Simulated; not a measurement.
# C5H10O3: single points with varied inputs

How do the results and run time of C5H10O3 respond when the settings are drawn wide?

Program: an electronic-structure code, Gaussian basis. Level of theory: the settings change from run to run. These are calculated values, not measurements.

### 1 The relaxed structure

The geometry comes from an earlier relaxation with PBE0-D4 in a triple-zeta def2 set; it is a stationary point, not always the lowest conformer.

SMILES `OCC1OCCCO1`, 18 atoms, charge 0, spin multiplicity 1.

Atoms are counted from 1 here; the program's logs count them from 0.

Bond lengths: O1–C2 1.405 Å, O1–H9 0.964 Å, C2–C3 1.524 Å, C2–H10 1.092 Å, C2–H11 1.098 Å, C3–O4 1.396 Å, C3–O8 1.411 Å, C3–H12 1.092 Å, O4–C5 1.417 Å, C5–C6 1.515 Å, C5–H13 1.091 Å, C5–H14 1.099 Å, C6–C7 1.514 Å, C6–H15 1.093 Å, C6–H16 1.094 Å, C7–O8 1.419 Å, C7–H17 1.091 Å, C7–H18 1.099 Å. Angles: C2–O1–H9 106.5°, O1–C2–C3 110.2°, O1–C2–H10 108.1°, O1–C2–H11 111.1°, C3–C2–H10 108.5°, C3–C2–H11 111.3°, H10–C2–H11 107.5°, C2–C3–O4 113.1°, C2–C3–O8 110.6°, C2–C3–H12 108.7°, O4–C3–O8 113.2°, O4–C3–H12 106.0°, O8–C3–H12 104.6°, C3–O4–C5 114.7°, O4–C5–C6 110.4°, O4–C5–H13 105.7°, O4–C5–H14 110.8°, C6–C5–H13 111.8° and more.

Geometry (Å):

```
O    -0.3308   -0.4658    2.7646
C    -0.6969   -0.8901    1.4759
C    -0.9964    0.3136    0.5906
O    -1.3987   -0.0400   -0.6988
C    -0.3562   -0.5098   -1.5355
C     0.7786    0.4925   -1.5781
C     1.2005    0.8020   -0.1572
O     0.0822    1.2232    0.6075
H     0.2213    0.3160    2.6494
H    -1.6047   -1.4907    1.5620
H     0.0799   -1.5273    1.0331
H    -1.8318    0.8675    1.0249
H    -0.8078   -0.6531   -2.5180
H     0.0099   -1.4869   -1.1921
H     0.4384    1.4105   -2.0652
H     1.6214    0.0929   -2.1490
H     1.9165    1.6239   -0.1138
H     1.6746   -0.0786    0.2996
```

### 2 PBE0/def2-SVPD

This run has density fitting with cc-pVTZ-jkfit, D3(BJ) dispersion, the search for lower states set to full.

in.yaml

```yaml
crystal:
  periodic: [false, false, false]
  atoms:
    - {symbol: O, position_ang: [-0.330752, -0.465755, 2.764557]}
    - {symbol: C, position_ang: [-0.696934, -0.890064, 1.475903]}
    - {symbol: C, position_ang: [-0.996396, 0.313590, 0.590576]}
    - {symbol: O, position_ang: [-1.398746, -0.039956, -0.698803]}
    - {symbol: C, position_ang: [-0.356214, -0.509787, -1.535488]}
    - {symbol: C, position_ang: [0.778592, 0.492550, -1.578123]}
    - {symbol: C, position_ang: [1.200548, 0.802048, -0.157213]}
    - {symbol: O, position_ang: [0.082221, 1.223183, 0.607547]}
    - {symbol: H, position_ang: [0.221263, 0.316046, 2.649428]}
    - {symbol: H, position_ang: [-1.604713, -1.490715, 1.562001]}
    - {symbol: H, position_ang: [0.079932, -1.527338, 1.033125]}
    - {symbol: H, position_ang: [-1.831829, 0.867549, 1.024921]}
    - {symbol: H, position_ang: [-0.807840, -0.653089, -2.517976]}
    - {symbol: H, position_ang: [0.009884, -1.486937, -1.192081]}
    - {symbol: H, position_ang: [0.438446, 1.410499, -2.065211]}
    - {symbol: H, position_ang: [1.621449, 0.092893, -2.148955]}
    - {symbol: H, position_ang: [1.916496, 1.623874, -0.113809]}
    - {symbol: H, position_ang: [1.674582, -0.078570, 0.299582]}
basis:
  gaussian: {orbitals: def2-SVPD, fitting: {mean_field: cc-pVTZ-jkfit}}
hamiltonian: {xc: {name: PBE0}, dispersion: d3bj}
scf: {lower_state_search: full}
output: {forces: true}
```

Run with:

```sh
$ dft run in.yaml --threads 2 --pin off --events-out ev --progress --plain --max-ram 22528MiB --backend cpu
```

Standard output, shortened:

```text
Functional definition: PBE0
  name "PBE0"
  cite "Adamo & Barone, J. Chem. Phys. 110, 6158 (1999) doi:10.1063/1.478522"
  cite "Perdew, Burke & Ernzerhof, Phys. Rev. Lett. 77, 3865 (1996) doi:10.1103/PhysRevLett.77.3865"
  parent pbe
[...]
932 factors; integrals over basis functions are off by at most 1.9e-1 eV
[...]
mean field -11468.20882408 eV, -421.4489008539 hartree, gradient 3.2e-5 eV, S^2 0.000000; 0 other end points of the search recorded, 0 dependent functions left out
[...]
reference -11468.20886488 eV, -421.4489023533 hartree; 32, 32 occupied and 217, 217 virtual orbitals, 932 factors
Total energy: -11468.57699287 eV, -421.4624308072 hartree
Atom 0 at    -0.330752    -0.465755     2.764557 Å, force     0.000229    -0.020812    -0.136274 eV/Å
Atom 1 at    -0.696934    -0.890064     1.475903 Å, force     0.034977     0.151347     0.197032 eV/Å
Atom 2 at    -0.996396     0.313590     0.590576 Å, force     0.001575     0.066530    -0.094636 eV/Å
Atom 3 at    -1.398746    -0.039956    -0.698803 Å, force     0.153974    -0.017100     0.052775 eV/Å
Atom 4 at    -0.356214    -0.509787    -1.535488 Å, force    -0.121098     0.165656     0.059895 eV/Å
Atom 5 at     0.778592     0.492550    -1.578123 Å, force    -0.057841    -0.065103     0.131817 eV/Å
Atom 6 at     1.200548     0.802048    -0.157213 Å, force    -0.172988     0.115713     0.015185 eV/Å
Atom 7 at     0.082221     1.223183     0.607547 Å, force     0.000179    -0.144810    -0.066286 eV/Å
Atom 8 at     0.221263     0.316046     2.649428 Å, force     0.033681     0.043216     0.057095 eV/Å
Atom 9 at    -1.604713    -1.490715     1.562001 Å, force    -0.172778    -0.122470    -0.000738 eV/Å
Atom 10 at     0.079932    -1.527338     1.033125 Å, force     0.141078    -0.130516    -0.071620 eV/Å
Atom 11 at    -1.831829     0.867549     1.024921 Å, force    -0.152529     0.091927     0.085044 eV/Å
Atom 12 at    -0.807840    -0.653089    -2.517976 Å, force    -0.078427    -0.038481    -0.193816 eV/Å
Atom 13 at     0.009884    -1.486937    -1.192081 Å, force     0.054158    -0.188127     0.069204 eV/Å
Atom 14 at     0.438446     1.410499    -2.065211 Å, force    -0.065137     0.177682    -0.096912 eV/Å
Atom 15 at     1.621449     0.092893    -2.148955 Å, force     0.163488    -0.079967    -0.111465 eV/Å
Atom 16 at     1.916496     1.623874    -0.113809 Å, force     0.150324     0.149869     0.007025 eV/Å
Atom 17 at     1.674582    -0.078570     0.299582 Å, force     0.087135    -0.154553     0.096675 eV/Å
Dipole moment:     0.409343    -0.080473    -0.485360 e Å
```

Run time: 8.5 s. Hardware: 2 threads of AMD EPYC 7R13, shared host; peak memory 0.61 GiB.

Largest force 0.251 eV/Å, dipole 3.07 D.

### 3 PBE/cc-pVTZ

This run has multiplicity 3, restricted open-shell orbitals, atoms shaken by 0.03 Å.

in.yaml

```yaml
crystal:
  periodic: [false, false, false]
  atoms:
    - {symbol: O, position_ang: [-0.308129, -0.428095, 2.763991]}
    - {symbol: C, position_ang: [-0.735854, -0.886609, 1.482498]}
    - {symbol: C, position_ang: [-1.049703, 0.325783, 0.552205]}
    - {symbol: O, position_ang: [-1.361102, -0.068480, -0.711289]}
    - {symbol: C, position_ang: [-0.344340, -0.517337, -1.526893]}
    - {symbol: C, position_ang: [0.793516, 0.478493, -1.543037]}
    - {symbol: C, position_ang: [1.161779, 0.772792, -0.147450]}
    - {symbol: O, position_ang: [0.068205, 1.288357, 0.558772]}
    - {symbol: H, position_ang: [0.210703, 0.259238, 2.620417]}
    - {symbol: H, position_ang: [-1.569811, -1.490078, 1.576704]}
    - {symbol: H, position_ang: [0.054956, -1.531049, 1.010306]}
    - {symbol: H, position_ang: [-1.798840, 0.887027, 1.006163]}
    - {symbol: H, position_ang: [-0.832603, -0.658271, -2.496120]}
    - {symbol: H, position_ang: [0.047435, -1.447114, -1.161147]}
    - {symbol: H, position_ang: [0.435477, 1.325232, -2.052179]}
    - {symbol: H, position_ang: [1.598014, 0.102094, -2.144841]}
    - {symbol: H, position_ang: [1.915153, 1.601661, -0.111841]}
    - {symbol: H, position_ang: [1.695152, -0.052443, 0.259935]}
basis:
  gaussian: {orbitals: cc-pVTZ}
magnetization: {spin_polarized: false, initial_magnetization: 2}
hamiltonian: {xc: {name: PBE}}
output: {forces: true}
```

Run with:

```sh
$ dft run in.yaml --threads 2 --pin off --events-out ev --progress --plain --max-ram 22528MiB --backend cuda --devices 0, --max-vram 18GiB
```

Standard output, shortened:

```text
Functional definition: PBE
  name "PBE"
  cite "Perdew, Burke & Ernzerhof, Phys. Rev. Lett. 77, 3865 (1996) doi:10.1103/PhysRevLett.77.3865"
  parent pbe
[...]
1921 factors; their error is unknown
[...]
mean field -11471.80915165 eV, -421.5812104516 hartree, gradient 4.7e-6 eV, S^2 2.000000; 12 other end points of the search recorded, 0 dependent functions left out
[...]
reference -11471.80920619 eV, -421.5812124560 hartree; 33, 31 occupied and 347, 349 virtual orbitals, 1921 factors
Total energy: -11471.80920619 eV, -421.5812124560 hartree
Atom 0 at    -0.308129    -0.428095     2.763991 Å, force    -5.280931    -6.511520     0.231023 eV/Å
Atom 1 at    -0.735854    -0.886609     1.482498 Å, force     1.548522     1.170504     1.028926 eV/Å
Atom 2 at    -1.049703     0.325783     0.552205 Å, force     2.975494     1.238782    -0.562969 eV/Å
[...]
Atom 8 at     0.210703     0.259238     2.620417 Å, force     5.011388     5.886971    -1.105850 eV/Å
Atom 9 at    -1.569811    -1.490078     1.576704 Å, force    -2.196119    -1.326021     0.662129 eV/Å
Atom 10 at     0.054956    -1.531049     1.010306 Å, force     0.778953     0.286603    -0.295442 eV/Å
Atom 11 at    -1.798840     0.887027     1.006163 Å, force    -2.041635     0.861705     0.620079 eV/Å
Atom 12 at    -0.832603    -0.658271    -2.496120 Å, force     0.084385    -0.261000    -0.525817 eV/Å
Atom 13 at     0.047435    -1.447114    -1.161147 Å, force     0.442153    -1.379132     0.433158 eV/Å
Atom 14 at     0.435477     1.325232    -2.052179 Å, force    -0.521226     1.622232    -0.688509 eV/Å
Atom 15 at     1.598014     0.102094    -2.144841 Å, force     0.963565    -0.660839    -0.310205 eV/Å
Atom 16 at     1.915153     1.601661    -0.111841 Å, force    -0.107493    -0.114345     0.008712 eV/Å
Atom 17 at     1.695152    -0.052443     0.259935 Å, force     0.320817    -1.501745     1.325363 eV/Å
Dipole moment:    -0.326051     0.236608    -0.369400 e Å
```

Run time: 24 s. Hardware: 1 × H100 (card shared with other runs) with 2 threads of AMD EPYC 7R13, shared host; peak host memory 1.1 GiB.

Largest force 8.387 eV/Å, dipole 2.63 D.

### 4 BHLYP/pcseg-2

This run has charge +1, multiplicity 2, atoms shaken by 0.08 Å, a point charge of 2.00 e beside it, D3(BJ) dispersion.

in.yaml

```yaml
crystal:
  periodic: [false, false, false]
  atoms:
    - {symbol: O, position_ang: [-0.506579, -0.478510, 2.753107]}
    - {symbol: C, position_ang: [-0.713166, -0.912072, 1.386514]}
    - {symbol: C, position_ang: [-1.015878, 0.357204, 0.565087]}
    - {symbol: O, position_ang: [-1.466592, -0.074506, -0.635128]}
    - {symbol: C, position_ang: [-0.416552, -0.507934, -1.561014]}
    - {symbol: C, position_ang: [0.838307, 0.414337, -1.477464]}
    - {symbol: C, position_ang: [1.207941, 0.782589, -0.200246]}
    - {symbol: O, position_ang: [-0.100551, 1.186469, 0.586797]}
    - {symbol: H, position_ang: [0.252365, 0.347873, 2.720384]}
    - {symbol: H, position_ang: [-1.505153, -1.621488, 1.666040]}
    - {symbol: H, position_ang: [0.013140, -1.625654, 1.108794]}
    - {symbol: H, position_ang: [-1.894400, 0.864991, 1.133143]}
    - {symbol: H, position_ang: [-0.814316, -0.538399, -2.564956]}
    - {symbol: H, position_ang: [-0.034728, -1.414269, -1.200229]}
    - {symbol: H, position_ang: [0.487804, 1.344051, -2.017580]}
    - {symbol: H, position_ang: [1.689420, 0.052648, -2.280496]}
    - {symbol: H, position_ang: [1.916364, 1.766423, -0.033348]}
    - {symbol: H, position_ang: [1.539390, -0.058882, 0.411604]}
basis:
  gaussian: {orbitals: pcseg-2, point_charges: [{charge: 2.00, position_ang: [5.560, 0.284, -0.804]}]}
total_charge: 1
magnetization: {spin_polarized: true, initial_magnetization: 1}
hamiltonian: {xc: {name: BHLYP}, dispersion: d3bj}
```

Launched as before.

Standard output:

```text
Functional definition: BHLYP
  name "BHLYP"
  cite "Becke, J. Chem. Phys. 98, 1372 (1993) doi:10.1063/1.464304"
  cite "Becke, Phys. Rev. A 38, 3098 (1988) doi:10.1103/PhysRevA.38.3098"
  cite "Lee, Yang & Parr, Phys. Rev. B 37, 785 (1988) doi:10.1103/PhysRevB.37.785"
  parameter a = 0.5
  exchange = (1 - a)*b88_x + a*exact_x
  correlation = lyp_c
1960 factors; their error is unknown
mean field evaluation 1: about -11456.7115 eV, gradient 5.3e1 eV
mean field evaluation 2: about -11457.4999 eV, gradient 5.3e1 eV
mean field evaluation 4: about -11468.9182 eV, gradient 4.7e0 eV
mean field evaluation 8: about -11469.0265 eV, gradient 4.0e-1 eV
mean field evaluation 16: about -11469.1466 eV, gradient 8.5e-2 eV
mean field evaluation 32: about -11469.1467 eV, gradient 7.9e-5 eV
mean field -11469.14667359 eV, -421.4833661875 hartree, gradient 3.4e-5 eV, S^2 0.762102; 2 other end points of the search recorded, 0 dependent functions left out
reference -11469.14687578 eV, -421.4833736179 hartree; 32, 31 occupied and 348, 349 virtual orbitals, 1960 factors
Total energy: -11469.68439098 eV, -421.5031269372 hartree
```

It took 6 s on 1 × H100 (card shared with other runs) with 2 threads of AMD EPYC 7R13, shared host; peak host memory 1 GiB.

⟨S²⟩ 0.762.

### 5 wB97/cc-pVTZ

Options: multiplicity 3, atoms shaken by 0.03 Å, a grid of angular degree 11.

in.yaml

```yaml
crystal:
  periodic: [false, false, false]
  atoms:
    - {symbol: O, position_ang: [-0.324905, -0.466710, 2.788555]}
    - {symbol: C, position_ang: [-0.702541, -0.853721, 1.507631]}
    - {symbol: C, position_ang: [-1.045882, 0.282519, 0.576549]}
    - {symbol: O, position_ang: [-1.327294, -0.053536, -0.653200]}
    - {symbol: C, position_ang: [-0.366971, -0.503157, -1.584344]}
    - {symbol: C, position_ang: [0.781463, 0.433011, -1.574569]}
    - {symbol: C, position_ang: [1.222489, 0.777492, -0.153490]}
    - {symbol: O, position_ang: [0.094096, 1.249746, 0.633693]}
    - {symbol: H, position_ang: [0.206278, 0.314523, 2.693272]}
    - {symbol: H, position_ang: [-1.601193, -1.483290, 1.552602]}
    - {symbol: H, position_ang: [0.056549, -1.545367, 0.996429]}
    - {symbol: H, position_ang: [-1.836612, 0.819776, 1.016750]}
    - {symbol: H, position_ang: [-0.813925, -0.667035, -2.517336]}
    - {symbol: H, position_ang: [0.032835, -1.470119, -1.193116]}
    - {symbol: H, position_ang: [0.429850, 1.425082, -2.047569]}
    - {symbol: H, position_ang: [1.579024, 0.087774, -2.179508]}
    - {symbol: H, position_ang: [1.944099, 1.580657, -0.125691]}
    - {symbol: H, position_ang: [1.652271, -0.113197, 0.354886]}
basis:
  gaussian: {orbitals: cc-pVTZ, final_grid: {core_spheres: 5, valence_spheres: 4, degree: 11}}
magnetization: {spin_polarized: true, initial_magnetization: 2}
hamiltonian: {xc: {name: wB97}}
```

Launched as before.

Standard output, shortened:

```text
Functional definition: wB97
  name "wB97"
  cite "Chai & Head-Gordon, J. Chem. Phys. 128, 084106 (2008) doi:10.1063/1.2834918"
  cite "Becke, J. Chem. Phys. 107, 8554 (1997) doi:10.1063/1.475007"
[...]
  # The coefficients of nought are those of the uniform gas.
[...]
      + integral(e_c_pw_opposite_spin*poly(b97_u_opposite, 1, cos1, cos2, cos3, cos4))
1921 factors; their error is unknown
607 factors; integrals over basis functions are off by at most 1.7e-5 eV
[...]
mean field -11482.37200192 eV, -421.9693880392 hartree, gradient 8.1e-6 eV, S^2 2.006239; 12 other end points of the search recorded, 0 dependent functions left out
reference -11482.37200042 eV, -421.9693879842 hartree; 33, 31 occupied and 347, 349 virtual orbitals, 1921 factors
Total energy: -11482.37200042 eV, -421.9693879842 hartree
```

Run time: 23 s. Hardware: 1 × H100 (card shared with other runs) with 2 threads of AMD EPYC 7R13, shared host; peak host memory 1 GiB.

⟨S²⟩ 2.006.

[end of part 1 of 2]
